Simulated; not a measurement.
**CaGa2: what changed settings do**

The task: vary one input for CaGa2 at random, run each variation, and where one fails, undo its changes one group at a time.

Program: an electronic-structure code. Level of theory: DFT PBE, scalar-relativistic, plane waves, PAW for the reference; the trials change it, as their inputs show. These are calculated values, not measurements.

1 further run of the same task is left out (set aside as unsound or not needed).

### 1 Starting point

It takes space group P6/mmm (No. 191, hexagonal). Conventional cell: a = 4.239 Å, b = 4.239 Å, c = 4.416 Å, α = 90.00°, β = 90.00°, γ = 120.00°. Ca (site symmetry 6/mmm) has 12 Ga at 3.30 Å as nearest neighbours. Ga (site symmetry -6m2) has 3 Ga at 2.45 Å as nearest neighbours.

Structure file:

```cif
data_structure
_symmetry_space_group_name_H-M 'P 1'
_symmetry_Int_Tables_number 1
_cell_length_a 4.2389
_cell_length_b 4.2389
_cell_length_c 4.4164
_cell_angle_alpha 90.000
_cell_angle_beta 90.000
_cell_angle_gamma 120.000
_cell_volume 68.72
loop_
_atom_site_label
_atom_site_type_symbol
_atom_site_fract_x
_atom_site_fract_y
_atom_site_fract_z
_atom_site_occupancy
Ca1 Ca 0.00000 0.00000 0.00000 1
Ga1 Ga 0.33333 0.66667 0.50000 1
Ga2 Ga 0.66667 0.33333 0.50000 1
```

Source of the structure: the Materials Project (structure only). It is taken as it stands there.

### 2 The reference input

Input file input.yaml:

```yaml
crystal:
  lattice:
    - [4.2388581123, 0.0, 0.0]
    - [-2.1194290561, 3.6709588083, 0.0]
    - [0.0, 0.0, 4.41640909]
  atoms:
    - { symbol: Ca, position: [0.0, 0.0, 0.0] }
    - { symbol: Ga, position: [0.33333333, 0.66666667, 0.5] }
    - { symbol: Ga, position: [0.66666667, 0.33333333, 0.5] }
basis:
  ecutwfc: 420
kpoints:
  mp_grid: { grid: [6, 6, 4] }
hamiltonian:
  xc: pbe
scf:
  occupations: { method: gaussian, width: 0.1 }
output:
  forces: true
  stress: true
  eigenvalues: true
```

Its results, from an earlier run: -3128.1062 eV/atom at zero smearing, pressure 1.41 GPa, largest force 0.000 eV/Å, no gap on the mesh, in 8 SCF cycles and 3.6 s.

These settings were drawn at random to show what each does; none of the numbers is a converged property of the crystal. Energies are extrapolated to zero smearing. Many trials also carry a cap on SCF cycles, which stays when other changes are undone.

### 3 Trial 1

Edit input.yaml of step 2 so:

```diff
@@ -7,4 +7,4 @@
     - { symbol: Ca, position: [0.0, 0.0, 0.0] }
-    - { symbol: Ga, position: [0.33333333, 0.66666667, 0.5] }
-    - { symbol: Ga, position: [0.66666667, 0.33333333, 0.5] }
+    - { symbol: Ga, position: [0.3333333333, 0.6666666667, 0.5] }
+    - { symbol: Ga, position: [0.6666666667, 0.3333333333, 0.5] }
 basis:
@@ -21 +21,5 @@
   eigenvalues: true
+magnetization:
+  spin_polarized: true
+  initial_magnetization: 3.0
+  spin_locking: { lock_magnetization: hard }
```

Command:

```console
> dft run input.yaml --threads 1 --pin off --max-ram 1331MiB --backend cpu --events-out ev --progress --plain --runs-dir out
```

The program printed, cut to the lines that bear on the results:

```text
Warning: output.stress: scf.convergence.dr2_threshold = 1e-7 eV (the SCF's general default) is looser than the 3e-10 eV advised for a printed stress (1e-10 eV for each atom of the cell: 3). What an SCF threshold leaves in a stress goes as its square root, and in the free energy as the [...]
Warning: RAYON_NUM_THREADS=1 ignored (pool sized by the plan → 1); use --threads N
[...]
Pseudopotentials: kind: paw
Pseudopotential: Ca, paw, valence charge 10, recommended cutoff 420 eV (normal), Ca.paw
Pseudopotential: Ga, paw, valence charge 13, recommended cutoff 420 eV (normal), Ga.paw
Functional definition: PBE
[...]
Crystal: 3 atoms, lattice volume = 68.722 Å³
Basis set: ecut = 420 eV, 1317 PW (Γ), exchange–correlation on 60×60×60 points (8 copies of the dense FFT grid, shifted against one another)
Bands: 24, of which v1, the nominal top of the filled ones, is band 18 counted from 1 (17 counted from 0)
Symmetry: 24 space group operations
Space group: P6/mmm (ITA 191), of the structure as read, at distance tolerance 4.1e-5 Å
Magnetic group: BNS 191.233 (UNI 1463), of the structure as read, at distance tolerance 4.1e-5 Å
k-points: 21 of 144
[...]
Starting moments: Σ|m| = 3 μB on 3 of 3 sites
[...]
SCF iter   1: F=—  HF=-9381.683182 eV  |F-HF|=—  |Δ(HF+E_count)|=         —  Δρ=9.72e-2 (↑9.72e-2 ↓6.68e-2)  dr2=2.66e0  dr2_m=3.98e0  M=3.000 μB ∫|m|=3.000 μB  β_m=0.30  ethr=3.10e-3  ⟨swp⟩=6.8  Hψ=4871  notcnv=0
[...]
spin=Collinear: Kerker preconditioning applied to the charge; magnetization (m = ρ↑ − ρ↓) channel mixes plain (no charge-response kernel on spin).
[...]
SCF iter  10: F=-9381.690622 eV  HF=-9381.690622 eV  |F-HF|=7.44e-10  |Δ(HF+E_count)|=   3.73e-9  Δρ=6.66e-7 (↑5.56e-7 ↓6.66e-7)  dr2=1.37e-9  dr2_m=8.63e-12  M=3.000 μB ∫|m|=3.003 μB  ethr=7.50e-11  ⟨swp⟩=3.3  Hψ=2778  notcnv=0
[...]
SCF converged after 10 iterations
Stability checked in part: among states of this total moment the steps that led to this state did not find it unstable. No probe was made; neither looks for a lower state of another moment (fixed_total_moment; see scf.lower_state_search)
Magnetization: 3.0000 μB (19.5000 up, 16.5000 down)
Absolute magnetization: 3.0004 μB (∫|ρ↑−ρ↓|, with the PAW one-centre terms)
Spin contamination: 0.0024 ħ² per cell (⟨S²⟩ above its minimum at these occupations)
Per-site moments (μB) at R_I (Å): [(0.5182386302070686, 1.3597162199517798), (0.30199289742362223, 1.0095136722810634), (0.3019928974236222, 1.0095136722810634)]
Free energy (F): -9381.690622 eV
[...]
E sigma→0 (E₀):  -9381.687095 eV
Entropy (-TS):   -0.007055 eV (-2.352 meV/atom)
Fermi energy:    8.647586 (↑ 10.514725, ↓ 6.780448) eV
[...]
--- Forces (eV/Å), atoms counted from 1 ---
  atom   1  Ca    -0.00000000    -0.00000000     0.00000000
  atom   2  Ga     0.00000000    -0.00000000     0.00000000
  atom   3  Ga    -0.00000000     0.00000000     0.00000000
[...]
--- Stress (GPa, compression-positive) ---
        8.959122      -0.000000       0.000000
       -0.000000       8.959122       0.000000
        0.000000       0.000000       1.785081
  P = ⅓ Tr σ = 6.5678 GPa (65.678 kbar)
--- Band table (eV; the first three rows and the last of 42) ---
  k-point 0 ↑: bands = ["-32.4283", "-13.4863", "-13.4708", "-13.4708", "-6.8085", "-6.7042", "-6.7042", "-6.6844", "-6.6844", "-6.5125", "-6.5125", "-6.4230", "-6.4230", "-6.3891", "-1.7361", "6.9374", "7.7324", "7.7324", "8.5252", "8.9457", "11.6793", "11.6793", "12.0913", "12.0913"]
[...]
```

It took 8.9 s on 1 thread of an x86-64 CPU, shared host; peak memory 0.37 GiB.

The run converges in 10 SCF iterations on 21 irreducible k-points: energy 877 meV per atom above the reference, pressure 6.57 GPa, no gap on the mesh, cell moment 3.00 μB.

### 4 Trial 2

Input file input.yaml:

```yaml
crystal:
  lattice:
    - [4.2388581123, 0.0, 0.0]
    - [-2.1194290561, 3.6709588083, 0.0]
    - [0.0, 0.0, 4.41640909]
  atoms:
    - { symbol: Ca, position: [0.0, 0.0, 0.0] }
    - { symbol: Ga, position: [0.3333333333, 0.6666666667, 0.5] }
    - { symbol: Ga, position: [0.7347687656, 0.4695375312, 0.5] }
basis:
  ecutwfc: 420
kpoints:
  mp_grid: { kspacing: 0.6 }
hamiltonian:
  xc: pbe
scf:
  occupations: { method: gaussian, width: 0.1 }
  n_extra_bands: 12
output:
  forces: true
  stress: true
  eigenvalues: true
```

Command:

```console
> dft run input.yaml --threads 1 --pin off --max-ram 1331MiB --backend cpu --events-out ev --progress --plain --runs-dir out
```

The program printed, cut to the lines that bear on the results:

```text
Warning: RAYON_NUM_THREADS=1 ignored (pool sized by the plan → 1); use --threads N
scf.n_extra_bands = 12 over 18 filled bands (N_el = 36.0): the run solves 30 bands
[...]
Pseudopotentials: kind: paw
Pseudopotential: Ca, paw, valence charge 10, recommended cutoff 420 eV (normal), Ca.paw
Pseudopotential: Ga, paw, valence charge 13, recommended cutoff 420 eV (normal), Ga.paw
Functional definition: PBE
[...]
Crystal: 3 atoms, lattice volume = 68.722 Å³
Basis set: ecut = 420 eV, 1317 PW (Γ), exchange–correlation on 60×60×60 points (8 copies of the dense FFT grid, shifted against one another)
Bands: 30, of which v1, the nominal top of the filled ones, is band 18 counted from 1 (17 counted from 0)
Symmetry: 4 space group operations
Space group: Amm2 (ITA 38), of the structure as read, at distance tolerance 4.1e-5 Å
k-points: 8 of 27 (time reversal used)
[...]
SCF iter   1: F=—  HF=-9383.212806 eV  |F-HF|=—  |Δ(HF+E_count)|=         —  Δρ=3.66e-3  dr2=1.97e-2  ethr=1.77e-3  ⟨swp⟩=6.4  Hψ=1257  notcnv=0  defer=14
[...]
SCF iter   7: F=-9383.209741 eV  HF=-9383.209741 eV  |F-HF|=3.84e-8  |Δ(HF+E_count)|=   6.66e-8  Δρ=5.69e-6  dr2=1.73e-8  ethr=2.78e-10  ⟨swp⟩=9.4  Hψ=1270  notcnv=0
[...]
SCF converged after 7 iterations
Free energy (F): -9383.209741 eV
[...]
E sigma→0 (E₀):  -9383.207064 eV
Entropy (-TS):   -0.005355 eV (-1.785 meV/atom)
Fermi energy:    8.207555 eV
[...]
--- Forces (eV/Å), atoms counted from 1 ---
  atom   1  Ca     0.00000000     0.67090436     0.00000000
  atom   2  Ga     0.00000000     2.09115392     0.00000000
  atom   3  Ga    -0.00000000    -2.76204277     0.00000000
[...]
--- Stress (GPa, compression-positive) ---
       13.383304      -0.000000       0.000000
       -0.000000       0.408603       0.000000
        0.000000       0.000000       2.317920
  P = ⅓ Tr σ = 5.3699 GPa (53.699 kbar)
--- Band table (eV; the first three rows and the last of 8) ---
[...]
```

Run time: 3.3 s. Hardware: 1 thread of an x86-64 CPU, shared host; peak memory 0.33 GiB.

The run converges in 7 SCF iterations on 8 irreducible k-points: energy 371 meV per atom above the reference, pressure 5.37 GPa, largest force 2.762 eV/Å, no gap on the mesh.

### 5 Trial 3

Input file input.yaml:

```yaml
crystal:
  lattice:
    - [4.2388581123, 0.0, 0.0]
    - [-2.1194290561, 3.6709588083, 0.0]
    - [0.0, 0.0, 4.41640909]
  atoms:
    - { symbol: Ca, position: [0.0, 0.0, 0.0] }
    - { symbol: Ga, position: [0.3333333333, 0.6666666667, 0.5] }
    - { symbol: Ga, position: [0.6666666667, 0.3333333333, 0.5] }
basis:
  ecutwfc: 520
kpoints:
  mp_grid: { grid: [6, 6, 4] }
hamiltonian:
  xc: pbe
scf:
  occupations: { method: gaussian, width: 0.37 }
  eigensolver: { kind: davidson, full_accuracy: true }
  max_iter: 69
output:
  forces: true
  stress: true
  eigenvalues: true
```

Command:

```console
> dft run input.yaml --threads 1 --pin off --max-ram 1331MiB --backend cpu --events-out ev --progress --plain --runs-dir out
```

The program printed, cut to the lines that bear on the results:

```text
[...]
SCF converged after 7 iterations
Free energy (F): -9384.370221 eV
[...]
E sigma→0 (E₀):  -9384.319738 eV
Entropy (-TS):   -0.100966 eV (-33.655 meV/atom)
Fermi energy:    8.263869 eV
[...]
--- Forces (eV/Å), atoms counted from 1 ---
  atom   1  Ca     0.00000000     0.00000000     0.00000000
  atom   2  Ga     0.00000000     0.00000000     0.00000000
  atom   3  Ga     0.00000000    -0.00000000     0.00000000
[...]
--- Stress (GPa, compression-positive) ---
        2.170136      -0.000000       0.000000
       -0.000000       2.170136       0.000000
        0.000000       0.000000      -0.159113
  P = ⅓ Tr σ = 1.3937 GPa (13.937 kbar)
--- Band table (eV; the first three rows and the last of 21) ---
  k-point 0: bands = ["-32.9285", "-13.9515", "-13.9165", "-13.9165", "-6.5178", "-6.4066", "-6.4066", "-6.3923", "-6.3923", "-6.2209", "-6.2209", "-6.1400", "-6.1400", "-6.1082", "-1.1133", "7.6039", "8.2781", "8.2781", "8.9500", "9.5917", "11.9590", "11.9590"]
[...]
```

It took 14 s on 1 thread of an x86-64 CPU, shared host; peak memory 0.36 GiB.

The run converges in 7 SCF iterations on 21 irreducible k-points: energy 0.35 meV per atom below the reference, pressure 1.39 GPa, no gap on the mesh.

### 6 Trial 4

Input file input.yaml:

```yaml
crystal:
  lattice:
    - [4.264021259, 0.1046076432, -0.0599565079]
    - [-2.041417753, 3.6361486168, 0.0631284583]
    - [-0.0624678768, 0.0398819141, 4.3687336166]
  atoms:
    - { symbol: Ca, position: [0.0, 0.0, 0.0] }
    - { symbol: Ga, position: [0.3333333333, 0.6666666667, 0.5] }
    - { symbol: Ga, position: [0.6666666667, 0.3333333333, 0.5] }
basis:
  ecutwfc: "0.4 keV"
kpoints:
  mp_grid: { grid: [3, 3, 1], shift: [0.25, 0.25, 0.25] }
hamiltonian:
  xc: revpbe
scf:
  occupations: { method: tetrahedron_uncorrected }
  n_extra_bands: 12
  mixing: { algorithm: msr1, beta_mag: 0.5 }
  initial_density: { chi_scale: 0, normalization: atom }
  max_iter: 83
output:
  forces: true
  stress: true
  eigenvalues: true
```

Command:

```console
> dft run input.yaml --threads 1 --pin off --max-ram 1331MiB --backend cpu --events-out ev --progress --plain --runs-dir out
```

The program printed:

```text
Error: YAML parse error: error: line 11 column 12: unknown unit factor `keV`
  --> <input>:11:12
   |
 9 |     - { symbol: Ga, position: [0.6666666667, 0.3333333333, 0.5] }
10 | basis:
11 |   ecutwfc: "0.4 keV"
   |            ^ unknown unit factor `keV`
12 | kpoints:
13 |   mp_grid: { grid: [3, 3, 1], shift: [0.25, 0.25, 0.25] }
   |
```

Wall time 0.02 s (1 thread, shared host); peak memory 0.05 GiB.

The program refuses the input.

(Continued in part 2 of 2.)
